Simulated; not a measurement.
# Ti2Pd3: one candidate structure, part 3 of 3

Aim: relax Ti2Pd3 from this start, structure reported for this formula (Cmcm, No. 63), and see where it ends.

DFT PBE, scalar-relativistic, plane waves, PAW. Earlier steps stand in the parts before.

### 4 Full relaxation

input.yaml

```yaml
crystal:
  lattice:
    - [7.1855313753, -2.3661562807, 0.0]
    - [7.1855313753, 2.3661562807, 0.0]
    - [0.0, 0.0, 4.6291423933]
  atoms:
    - { symbol: Ti, position: [0.8789936929, 0.3366185353, 0.25] }
    - { symbol: Ti, position: [0.1210063071, 0.6633814647, 0.75] }
    - { symbol: Ti, position: [0.3366185353, 0.8789936929, 0.75] }
    - { symbol: Ti, position: [0.6633814647, 0.1210063071, 0.25] }
    - { symbol: Pd, position: [0.2962189519, 0.7037810481, 0.25] }
    - { symbol: Pd, position: [0.7037810481, 0.2962189519, 0.75] }
    - { symbol: Pd, position: [0.4783691685, 0.9109155069, 0.25] }
    - { symbol: Pd, position: [0.5216308315, 0.0890844931, 0.75] }
    - { symbol: Pd, position: [0.9109155069, 0.4783691685, 0.75] }
    - { symbol: Pd, position: [0.0890844931, 0.5216308315, 0.25] }
basis:
  ecutwfc: 420
kpoints:
  mp_grid: { grid: [8, 8, 8] }
hamiltonian:
  xc: pbe
scf:
  occupations: { method: gaussian, width: 0.1 }
output:
  forces: true
  stress: true
  eigenvalues: true
relax:
  adjacent_minimum: "off"
  f_tol: 0.01
  max_steps: 80
  cell: { stress_tol: 0.05 }
```

On the command line:

```sh
$ dft run input.yaml --threads 1 --pin off --max-ram 2560MiB --backend cpu --events-out ev --progress --plain --runs-dir out
```

Standard output:

```text
Warning: RAYON_NUM_THREADS=1 ignored (pool sized by the plan → 1); use --threads N
Engine: dft, aarch64-unknown-linux-gnu
Pseudopotentials: kind: paw
Pseudopotential: Ti, paw, valence charge 12, recommended cutoff 420 eV (normal), Ti.paw
Pseudopotential: Pd, paw, valence charge 18, recommended cutoff 420 eV (normal), Pd.paw
Functional definition: PBE
  parameter kappa = 0.804
  parameter beta = 0.06672455060314922
  exchange = pbe_x(kappa = kappa, mu = beta*pi^2/3)
  correlation = pbe_c(beta = beta)
Crystal: 10 atoms, lattice volume = 157.410 Å³
Basis set: ecut = 420 eV, 3053 PW (Γ), exchange–correlation on 108×108×64 points (8 copies of the dense FFT grid, shifted against one another)
Bands: 94, of which v1, the nominal top of the filled ones, is band 78 counted from 1 (77 counted from 0)
Symmetry: 8 space group operations
Space group: Cmcm (ITA 63), of the structure as read, at distance tolerance 5.4e-5 Å
k-points: 105 of 512
Non-local potential: Ti, projectors of the file, l = 0: 3, l = 1: 2, l = 2: 3, l = 3: 1
Non-local potential: Pd, projectors of the file, l = 0: 2, l = 1: 2, l = 2: 2, l = 3: 1
PAW form: soft (Blöchl's): semilocal exchange-correlation on the pseudo side does not see the compensation charge
PAW one-centre angular grid: Ti, 590 points (default); XC on 64 Gauss nodes
PAW one-centre angular grid: Pd, 590 points (default); XC on 64 Gauss nodes
Initial density: superposition of atomic densities (neutral atoms: chi_scale 0, normalization atom), corrected by the library's trained network
Initial wavefunctions: pseudopotential atomic-orbital guess
Functional: x = pbe(κ = 0.804, μ = 0.2195149727645171), c = pbe(β = 0.06672455060314922)
SCF iter   1: F=—  HF=-51841.808585 eV  |F-HF|=—  |Δ(HF+E_count)|=         —  Δρ=5.56e-3  dr2=3.69e-2  ethr=1.77e-3  ⟨swp⟩=4.1  Hψ=31465  notcnv=0
preconditioner: auto → Kerker (q_TF=auto, 2.724 Å⁻¹)  [metal: Δε(μ)=0.000 eV  Ē_g=4.450 eV  σ=0.100 eV  W_gap=0.00  n_scr=48 (ndim 8)  ℏωp=25.8 eV  f_vac=0.000  D(μ)=8.25/eV (n_scr^D=80)]
SCF iter   2: F=—  HF=-51841.809881 eV  |F-HF|=—  |Δ(HF+E_count)|=   1.30e-3  Δρ=3.19e-3  dr2=1.43e-2  ethr=2.36e-5  ⟨swp⟩=1.4  Hψ=11555  notcnv=0
SCF iter   3: F=—  HF=-51841.810185 eV  |F-HF|=—  |Δ(HF+E_count)|=   3.04e-4  Δρ=4.77e-4  dr2=8.13e-4  ethr=9.18e-6  ⟨swp⟩=2.0  Hψ=9929  notcnv=0
SCF iter   4: F=—  HF=-51841.810140 eV  |F-HF|=—  |Δ(HF+E_count)|=   4.46e-5  Δρ=1.75e-4  dr2=9.36e-5  ethr=5.21e-7  ⟨swp⟩=2.3  Hψ=13089  notcnv=0
SCF iter   5: F=—  HF=-51841.810177 eV  |F-HF|=—  |Δ(HF+E_count)|=   3.69e-5  Δρ=5.73e-5  dr2=6.55e-6  ethr=6.00e-8  ⟨swp⟩=2.0  Hψ=12803  notcnv=0
SCF iter   6: F=—  HF=-51841.810176 eV  |F-HF|=—  |Δ(HF+E_count)|=   3.81e-7  Δρ=1.70e-5  dr2=1.06e-6  ethr=4.20e-9  ⟨swp⟩=2.0  Hψ=13054  notcnv=0
SCF iter   7: F=-51841.810176 eV  HF=-51841.810176 eV  |F-HF|=2.62e-8  |Δ(HF+E_count)|=   3.41e-8  Δρ=6.48e-6  dr2=5.92e-8  ethr=6.41e-11  ⟨swp⟩=5.9  Hψ=35423  notcnv=0
SCF 1 converged in 7 iterations: F = -51841.810176 eV  dr2 = 5.92e-8
relax step   1: F+E_penalty+E_count = -51841.81017642 eV  Δ(F+E_penalty+E_count) = +0.000e0 eV  max|allowed force component| = 1.859e-2 eV/Å  Δτ_max = 0.0000 Å  P = +0.004 GPa  Ω = 157.410 Å³  (7 SCF iters, dr2 threshold 1.00e-7 eV, accepted)
Crystal: 10 atoms, lattice volume = 157.434 Å³
Basis set: ecut = 420 eV, 3061 PW (Γ), exchange–correlation on 108×108×64 points (8 copies of the dense FFT grid, shifted against one another)
Initial density: handed on by an earlier stage of this run
Initial wavefunctions: those handed on with the density
iter 1 solved again at ethr=9.63e-7 eV; its pass at ethr=3.10e-3 eV (dr2=1.50e-3 eV) is discarded
SCF iter   1: F=—  HF=-51841.810535 eV  |F-HF|=—  |Δ(HF+E_count)|=         —  Δρ=5.96e-4  dr2=1.48e-3  ethr=9.63e-7  ⟨swp⟩=2.7  Hψ=34922  notcnv=0
preconditioner: auto → Kerker (q_TF=auto, 2.724 Å⁻¹)  [metal: Δε(μ)=0.007 eV  Ē_g=4.441 eV  σ=0.100 eV  W_gap=0.04  n_scr=48 (ndim 8)  ℏωp=25.8 eV  f_vac=0.000  D(μ)=8.29/eV (n_scr^D=80)]
SCF iter   2: F=—  HF=-51841.810425 eV  |F-HF|=—  |Δ(HF+E_count)|=   1.11e-4  Δρ=3.45e-4  dr2=6.53e-4  ethr=9.51e-7  ⟨swp⟩=1.0  Hψ=9870  notcnv=0
SCF iter   3: F=—  HF=-51841.810343 eV  |F-HF|=—  |Δ(HF+E_count)|=   8.21e-5  Δρ=6.09e-5  dr2=3.67e-5  ethr=4.19e-7  ⟨swp⟩=2.0  Hψ=11147  notcnv=0
SCF iter   4: F=—  HF=-51841.810353 eV  |F-HF|=—  |Δ(HF+E_count)|=   1.01e-5  Δρ=3.26e-5  dr2=2.85e-6  ethr=2.35e-8  ⟨swp⟩=2.0  Hψ=11358  notcnv=0
SCF iter   5: F=—  HF=-51841.810373 eV  |F-HF|=—  |Δ(HF+E_count)|=   2.06e-5  Δρ=1.01e-5  dr2=2.69e-7  ethr=1.83e-9  ⟨swp⟩=2.0  Hψ=13812  notcnv=0
SCF iter   6: F=-51841.810373 eV  HF=-51841.810373 eV  |F-HF|=7.87e-9  |Δ(HF+E_count)|=   3.18e-8  Δρ=3.10e-6  dr2=1.20e-8  ethr=1.38e-11  ⟨swp⟩=2.6  Hψ=32724  notcnv=0
SCF 2 converged in 6 iterations: F = -51841.810373 eV  dr2 = 1.20e-8
relax step   2: F+E_penalty+E_count = -51841.81037310 eV  Δ(F+E_penalty+E_count) = -1.967e-4 eV  max|allowed force component| = 1.004e-2 eV/Å  Δτ_max = 0.0032 Å  P = -0.009 GPa  Ω = 157.434 Å³  energy of the carried Pulay correction = -7.522e-6 eV  (6 SCF iters, dr2 threshold 2.16e-8 eV, accepted)
Crystal: 10 atoms, lattice volume = 157.396 Å³
Basis set: ecut = 420 eV, 3059 PW (Γ), exchange–correlation on 108×108×64 points (8 copies of the dense FFT grid, shifted against one another)
iter 1 solved again at ethr=1.96e-7 eV; its pass at ethr=3.10e-3 eV (dr2=3.06e-4 eV) is discarded
SCF iter   1: F=—  HF=-51841.810418 eV  |F-HF|=—  |Δ(HF+E_count)|=         —  Δρ=3.17e-4  dr2=3.05e-4  ethr=1.96e-7  ⟨swp⟩=2.3  Hψ=32630  notcnv=0
preconditioner: auto → Kerker (q_TF=auto, 2.724 Å⁻¹)  [metal: Δε(μ)=0.001 eV  Ē_g=4.437 eV  σ=0.100 eV  W_gap=0.00  n_scr=48 (ndim 8)  ℏωp=25.8 eV  f_vac=0.000  D(μ)=8.30/eV (n_scr^D=80)]
SCF iter   2: F=—  HF=-51841.810388 eV  |F-HF|=—  |Δ(HF+E_count)|=   3.00e-5  Δρ=1.80e-4  dr2=1.12e-4  ethr=1.96e-7  ⟨swp⟩=1.0  Hψ=9870  notcnv=0
SCF iter   3: F=—  HF=-51841.810364 eV  |F-HF|=—  |Δ(HF+E_count)|=   2.32e-5  Δρ=3.07e-5  dr2=7.07e-6  ethr=7.18e-8  ⟨swp⟩=2.0  Hψ=13575  notcnv=0
SCF iter   4: F=—  HF=-51841.810413 eV  |F-HF|=—  |Δ(HF+E_count)|=   4.84e-5  Δρ=1.23e-5  dr2=6.63e-7  ethr=4.53e-9  ⟨swp⟩=2.0  Hψ=10519  notcnv=0
SCF iter   5: F=—  HF=-51841.810413 eV  |F-HF|=—  |Δ(HF+E_count)|=   1.06e-7  Δρ=5.04e-6  dr2=1.30e-7  ethr=4.25e-10  ⟨swp⟩=2.0  Hψ=13791  notcnv=0
SCF iter   6: F=-51841.810413 eV  HF=-51841.810413 eV  |F-HF|=2.96e-9  |Δ(HF+E_count)|=   1.58e-8  Δρ=1.55e-6  dr2=3.95e-9  ethr=4.04e-12  ⟨swp⟩=2.8  Hψ=33608  notcnv=0
SCF 3 converged in 6 iterations: F = -51841.810413 eV  dr2 = 3.95e-9
relax step   3: F+E_penalty+E_count = -51841.81041279 eV  Δ(F+E_penalty+E_count) = -3.969e-5 eV  max|allowed force component| = 2.780e-3 eV/Å  Δτ_max = 0.0021 Å  P = +0.020 GPa  Ω = 157.396 Å³  energy of the carried Pulay correction = +4.367e-6 eV  (6 SCF iters, dr2 threshold 6.30e-9 eV, accepted)
[... 11 lines left out ...]
relax step   4: F+E_penalty+E_count = -51841.81041915 eV  Δ(F+E_penalty+E_count) = -6.358e-6 eV  max|allowed force component| = 7.320e-4 eV/Å  Δτ_max = 0.0003 Å  P = +0.003 GPa  Ω = 157.412 Å³  energy of the carried Pulay correction = -4.614e-7 eV  (6 SCF iters, dr2 threshold 1.02e-8 eV, accepted)
Initial wavefunctions: pseudopotential atomic-orbital guess (no wavefunctions were taken with the density)
iter 1 solved again at ethr=3.18e-8 eV; its pass at ethr=3.10e-3 eV (dr2=4.97e-5 eV) is discarded
SCF iter   1: F=—  HF=-51841.810366 eV  |F-HF|=—  |Δ(HF+E_count)|=         —  Δρ=3.83e-5  dr2=4.97e-8  ethr=3.18e-8  ⟨swp⟩=3.0  Hψ=54371  notcnv=0
SCF iter   2: F=—  HF=-51841.810415 eV  |F-HF|=—  |Δ(HF+E_count)|=   4.83e-5  Δρ=1.95e-5  dr2=1.33e-8  ethr=3.19e-11  ⟨swp⟩=2.0  Hψ=18072  notcnv=0
SCF iter   3: F=—  HF=-51841.810416 eV  |F-HF|=—  |Δ(HF+E_count)|=   1.74e-6  Δρ=1.12e-6  dr2=4.01e-10  ethr=8.52e-12  ⟨swp⟩=1.0  Hψ=9872  notcnv=0
iter 4 did not close the SCF: its close was put off for the readings that it lacked (scf_convergence_deferred on its scf_iter line)
SCF iter   4: F=-51841.810416 eV  HF=-51841.810416 eV  |F-HF|=2.91e-11  |Δ(HF+E_count)|=   4.54e-9  Δρ=2.02e-7  dr2=5.10e-11  ethr=1.00e-12  ⟨swp⟩=1.0  Hψ=9870  notcnv=0
iter 5 did not close the SCF: its close was put off for the readings that it lacked (scf_convergence_deferred on its scf_iter line)
SCF iter   5: F=-51841.810416 eV  HF=-51841.810416 eV  |F-HF|=7.28e-12  |Δ(HF+E_count)|=  7.28e-12  Δρ=5.76e-8  dr2=5.55e-12  ethr=1.00e-12  ⟨swp⟩=1.0  Hψ=9870  notcnv=0
iter 6 did not close the SCF: its close was put off for the readings that it lacked (scf_convergence_deferred on its scf_iter line)
SCF iter   6: F=-51841.810416 eV  HF=-51841.810416 eV  |F-HF|=0.00e0  |Δ(HF+E_count)|=  7.28e-12  Δρ=1.55e-8  dr2=7.60e-13  ethr=1.00e-12  ⟨swp⟩=1.0  Hψ=9870  notcnv=0
iter 7 did not close the SCF: its close was put off for the readings that it lacked (scf_convergence_deferred on its scf_iter line)
SCF iter   7: F=-51841.810416 eV  HF=-51841.810416 eV  |F-HF|=0.00e0  |Δ(HF+E_count)|=    0.00e0  Δρ=1.34e-8  dr2=2.79e-13  ethr=1.00e-12  ⟨swp⟩=1.0  Hψ=9870  notcnv=0
SCF iter   8: F=-51841.810416 eV  HF=-51841.810416 eV  |F-HF|=0.00e0  |Δ(HF+E_count)|=    0.00e0  Δρ=6.82e-9  dr2=6.27e-14  ethr=1.00e-12  ⟨swp⟩=1.0  Hψ=20160  notcnv=0
SCF 5 converged in 8 iterations: F = -51841.810416 eV  dr2 = 6.27e-14
relax step   5: F+E_penalty+E_count = -51841.81041635 eV  Δ(F+E_penalty+E_count) = +2.799e-6 eV  max|allowed force component| = 7.317e-4 eV/Å  Δτ_max = 0.0000 Å  P = +0.003 GPa  Ω = 157.412 Å³  stress off target by 9.12e-3 GPa  SCF on the basis re-selected at this cell (its energy is not comparable with the rows above)  (8 SCF iters)
basis re-selected at this cell: Δ(F+E_penalty+E_count) = +2.799e-6 eV, ΔP = -0.000 GPa vs the last step (what re-selecting the basis moved, of the pressure what is left beyond the Pulay correction that the steps carried, after the strain that the cell walked since its last selection, with what the two solves' SCF thresholds leave and, on support functions, any second-order correction that the steps lacked; it is no measure of the basis error at this ecutwfc). This SCF's stress stands 9.12e-3 GPa from its target on what of the cell is left free (relax.cell.stress_tol is 5.00e-2 GPa) and its largest allowed force component is 7.32e-4 eV/Å (relax.f_tol is 1.00e-2 eV/Å): within both
SCF converged after 8 iterations
Free energy (F): -51841.810416 eV
Harris-Foulkes:  -51841.810416 eV  (|F-HF|=0.00e0)
Internal energy: -51841.768916 eV  (E = F + TS)
E sigma→0 (E₀):  -51841.789666 eV
Entropy (-TS):   -0.041500 eV (-4.150 meV/atom)
Fermi energy:    17.551655 eV
--- Per-component energies (eV) ---
  E_band       = -1615.878407
  E_kinetic    = 4169.678214
  E_local      = -14886.014179  (includes V_loc(G=0)·N_el)
  E_nonlocal   = 1319.767704
  E_hartree    = 6098.558166
  E_xc         = -1407.358562
  E_vxc        = -1764.731848  (∫ρ·V_xc dr)
  E_paw        = -26684.998968  (= ΣΔE_a)
  E_vpaw       = -2651.696313  (= ΣTr[D̂ρ^β])
  E_aug_tail   = 0.001699  (compensation charges beyond the density's cutoff)
  E_ewald      = -20451.402991
  E_smearing   = -0.041500  (= −TS)
  E_closure    = 0.000000  (closes the sum)
  Σ components = -51841.810416   (vs F -51841.810416, Δ=0.00e0)
--- Forces (eV/Å), atoms counted from 1 ---
  atom   1  Ti     0.00005851    -0.00011816    -0.00000000
  atom   2  Ti    -0.00005851     0.00011816     0.00000000
  atom   3  Ti     0.00005851     0.00011816    -0.00000000
  atom   4  Ti    -0.00005851    -0.00011816     0.00000000
  atom   5  Pd     0.00000000     0.00006108     0.00000000
  atom   6  Pd     0.00000000    -0.00006108    -0.00000000
  atom   7  Pd    -0.00007741     0.00073167     0.00000000
  atom   8  Pd     0.00007741    -0.00073167    -0.00000000
  atom   9  Pd    -0.00007741    -0.00073167    -0.00000000
  atom  10  Pd     0.00007741     0.00073167     0.00000000
  max |Σ_I F_I| component: 7.26e-18 eV/Å
--- Stress (GPa, compression-positive) ---
        0.009118       0.000000      -0.000000
        0.000000      -0.004219       0.000000
       -0.000000       0.000000       0.004003
  P = ⅓ Tr σ = 0.0030 GPa (0.030 kbar)
--- Band table (eV; the first three rows and the last of 105) ---
  k-point 0: bands = ["-67.4271", "-67.4219", "-67.3070", "-67.2921", "-67.2905", "-67.2835", "-39.9642", "-39.9567", "-39.9459", "-39.9368", "-33.1853", "-33.1841", "-33.1422", "-33.1339", "-33.1014", "-33.0975", "-33.0955", "-33.0836", "-33.0600", "-33.0497", "-33.0443", "-33.0126", "-32.9885", "-32.9826", "-32.9714", "-32.9608", "-32.9598", "-32.9565", "-16.2568", "-16.2470", "-16.2438", "-16.2412", "-16.2210", "-16.2078", "-16.1543", "-16.1530", "-16.1505", "-16.1430", "-16.1258", "-16.1066", "10.3004", "12.3299", "12.4956", "12.7019", "12.7775", "12.8175", "12.8852", "12.9785", "13.1003", "13.1495", "13.3381", "13.3864", "13.5824", "13.6230", "13.8382", "13.9166", "14.0037", "14.1523", "14.3269", "14.3413", "14.6461", "14.8196", "14.8426", "14.8949", "14.9076", "14.9422", "15.0694", "15.2202", "15.4454", "15.5323", "15.7319", "15.8104", "16.2338", "16.2494", "16.2688", "16.4495", "16.5615", "16.7723", "17.6842", "17.7633", "18.0376", "18.2156", "18.3013", "18.4373", "18.4928", "18.7760", "18.8304", "19.1126", "19.2074", "19.4560", "19.5095", "19.5617", "19.6268", "20.0079"]
  k-point 1: bands = ["-67.4269", "-67.4221", "-67.3063", "-67.2917", "-67.2911", "-67.2838", "-39.9637", "-39.9560", "-39.9467", "-39.9376", "-33.1855", "-33.1844", "-33.1414", "-33.1340", "-33.1015", "-33.0958", "-33.0949", "-33.0840", "-33.0607", "-33.0475", "-33.0471", "-33.0117", "-32.9979", "-32.9728", "-32.9726", "-32.9604", "-32.9597", "-32.9571", "-16.2543", "-16.2455", "-16.2412", "-16.2388", "-16.2194", "-16.2081", "-16.1564", "-16.1554", "-16.1543", "-16.1463", "-16.1247", "-16.1074", "10.4325", "12.3440", "12.5247", "12.7331", "12.8207", "12.9074", "12.9146", "12.9956", "13.1236", "13.1554", "13.2526", "13.3388", "13.3820", "13.7005", "13.8415", "13.9803", "14.1346", "14.2357", "14.2986", "14.3052", "14.4733", "14.6477", "14.8327", "14.8525", "14.9702", "15.0092", "15.0943", "15.1837", "15.3990", "15.4606", "15.6080", "15.7157", "16.0765", "16.2367", "16.3360", "16.5594", "16.6813", "17.0087", "17.4578", "17.7283", "18.0170", "18.1702", "18.3066", "18.5262", "18.5680", "18.6974", "18.7642", "19.0667", "19.2469", "19.3476", "19.4935", "19.5147", "19.5699", "19.9960"]
  k-point 2: bands = ["-67.4263", "-67.4227", "-67.3045", "-67.2929", "-67.2908", "-67.2847", "-39.9620", "-39.9540", "-39.9491", "-39.9399", "-33.1859", "-33.1852", "-33.1397", "-33.1345", "-33.1012", "-33.0965", "-33.0882", "-33.0838", "-33.0629", "-33.0558", "-33.0408", "-33.0086", "-33.0078", "-32.9772", "-32.9619", "-32.9618", "-32.9586", "-32.9568", "-16.2476", "-16.2410", "-16.2341", "-16.2323", "-16.2151", "-16.2093", "-16.1641", "-16.1622", "-16.1619", "-16.1547", "-16.1223", "-16.1094", "10.8105", "12.3587", "12.6338", "12.7665", "12.9184", "13.0062", "13.0358", "13.0568", "13.1478", "13.1574", "13.2050", "13.2094", "13.4813", "13.7975", "13.8199", "13.9309", "14.0420", "14.1760", "14.2249", "14.2372", "14.4019", "14.4202", "14.7349", "14.7709", "14.7958", "15.1168", "15.1381", "15.1813", "15.2580", "15.2644", "15.5831", "15.6147", "15.7102", "16.2544", "16.3677", "16.4403", "16.9897", "17.3813", "17.4108", "17.8645", "17.9814", "18.0986", "18.2960", "18.5962", "18.6362", "18.7221", "18.8315", "18.9865", "19.0750", "19.2165", "19.3313", "19.4870", "19.5133", "19.9323"]
  k-point 104: bands = ["-67.4245", "-67.4245", "-67.2990", "-67.2990", "-67.2876", "-67.2876", "-39.9564", "-39.9564", "-39.9467", "-39.9467", "-33.1917", "-33.1917", "-33.1366", "-33.1366", "-33.0993", "-33.0993", "-33.0779", "-33.0779", "-33.0554", "-33.0554", "-33.0318", "-33.0318", "-32.9835", "-32.9835", "-32.9652", "-32.9652", "-32.9609", "-32.9609", "-16.2338", "-16.2338", "-16.2206", "-16.2206", "-16.2072", "-16.2072", "-16.1780", "-16.1780", "-16.1727", "-16.1727", "-16.1165", "-16.1165", "12.5875", "12.5875", "12.5922", "12.5922", "12.8893", "12.8893", "12.9255", "12.9255", "13.2062", "13.2062", "13.4276", "13.4276", "13.4780", "13.4780", "13.5772", "13.5772", "13.8492", "13.8492", "14.1191", "14.1191", "14.3254", "14.3254", "14.4729", "14.4729", "14.5149", "14.5149", "14.8312", "14.8312", "15.4944", "15.4944", "15.5335", "15.5335", "15.7102", "15.7102", "17.2737", "17.2737", "17.3531", "17.3531", "17.6133", "17.6133", "18.3248", "18.3248", "18.4548", "18.4548", "18.6746", "18.6746", "18.9600", "18.9600", "19.1755", "19.1755", "19.3035", "19.3035", "19.4442", "19.4442"]
--- Relaxed structure (4 steps of the walk, 4 accepted, 1 SCFs on fresh bases) ---
  F+E_penalty+E_count = -51841.81041635 eV   max|allowed force component| = 7.317e-4 eV/Å   (the final SCF, on the basis selected at the relaxed cell)
  cell:  # Å, volume = 157.4117 Å³
    - [7.181500059438988, -2.3654458716060414, 0.0]
    - [7.181500059438988, 2.3654458716060414, 0.0]
    - [0.0, 0.0, 4.633175332381131]
  atoms:
    - { symbol: Ti, position: [0.8791255659499027, 0.33678580602928193, 0.25000000000000006] }
    - { symbol: Ti, position: [0.12087443405009751, 0.6632141939707181, 0.7500000000000001] }
    - { symbol: Ti, position: [0.33678580602928193, 0.8791255659499027, 0.7500000000000001] }
    - { symbol: Ti, position: [0.6632141939707181, 0.12087443405009751, 0.25000000000000006] }
    - { symbol: Pd, position: [0.2951640575429101, 0.7048359424570901, 0.25000000000000006] }
    - { symbol: Pd, position: [0.7048359424570901, 0.2951640575429101, 0.7500000000000001] }
    - { symbol: Pd, position: [0.4781125556326882, 0.9112876395493397, 0.25000000000000006] }
    - { symbol: Pd, position: [0.5218874443673118, 0.08871236045066033, 0.7500000000000001] }
    - { symbol: Pd, position: [0.9112876395493397, 0.4781125556326882, 0.7500000000000001] }
    - { symbol: Pd, position: [0.08871236045066033, 0.5218874443673118, 0.25000000000000006] }
```

Wall time 7.4 min (1 thread of Arm Neoverse V2, shared host); peak memory 1.2 GiB.

Step by step:

| step | energy from step 1 (eV/cell) | largest force component (eV/Å) | pressure (GPa) | volume (Å³) |
| --- | --- | --- | --- | --- |
| 1 | 0.0000 | 0.0186 | 0.00 | 157.41 |
| 2 | -0.0002 | 0.0100 | -0.01 | 157.43 |
| 3 | -0.0002 | 0.0028 | 0.02 | 157.40 |
| 4 | -0.0002 | 0.0007 | 0.00 | 157.41 |
| 5 | -0.0002 | 0.0007 | 0.00 | 157.41 |

Step 1 is the start. Step 5 repeats the geometry before it on a plane-wave basis chosen anew for that cell, so its energy need not be comparable with the rows above.

Lengths and angles in the start's conventional setting:

|  | before | after | change |
| --- | --- | --- | --- |
| a (Å) | 14.371 | 14.363 | -0.1 % |
| b (Å) | 4.732 | 4.731 | 0.0 % |
| c (Å) | 4.629 | 4.633 | +0.1 % |
| volume (Å³/atom) | 15.74 | 15.74 | 0.0 % |
| shortest distance (Å) | 2.623 | 2.622 | 0.0 % |
| space group (0.01 Å) | Cmcm | Cmcm | same |

The run keeps the 8 symmetry operations of the start, so it could not have lowered the symmetry.

### 5 Results

This closing draws on all 3 parts. Changes of volume or cell count from the first structure of part 1.

Formation energies count from the elements, computed with the same settings in runs not shown here.

| quantity | value |
| --- | --- |
| cell (conventional) | a = 14.363 Å, b = 4.731 Å, c = 4.633 Å, α = 90.00°, β = 90.00°, γ = 90.00° |
| space group | Cmcm (No. 63) |
| volume | 15.74 Å³/atom |
| gap on the mesh | none (metal) |
| formation energy from the elements | -0.601 eV/atom |

The space group stayed Cmcm, and from the first guess the volume went from 15.33 to 15.74 Å³/atom. With -0.60 eV/atom it lies under the elements, which doesn't yet make it stable against other compounds of them.
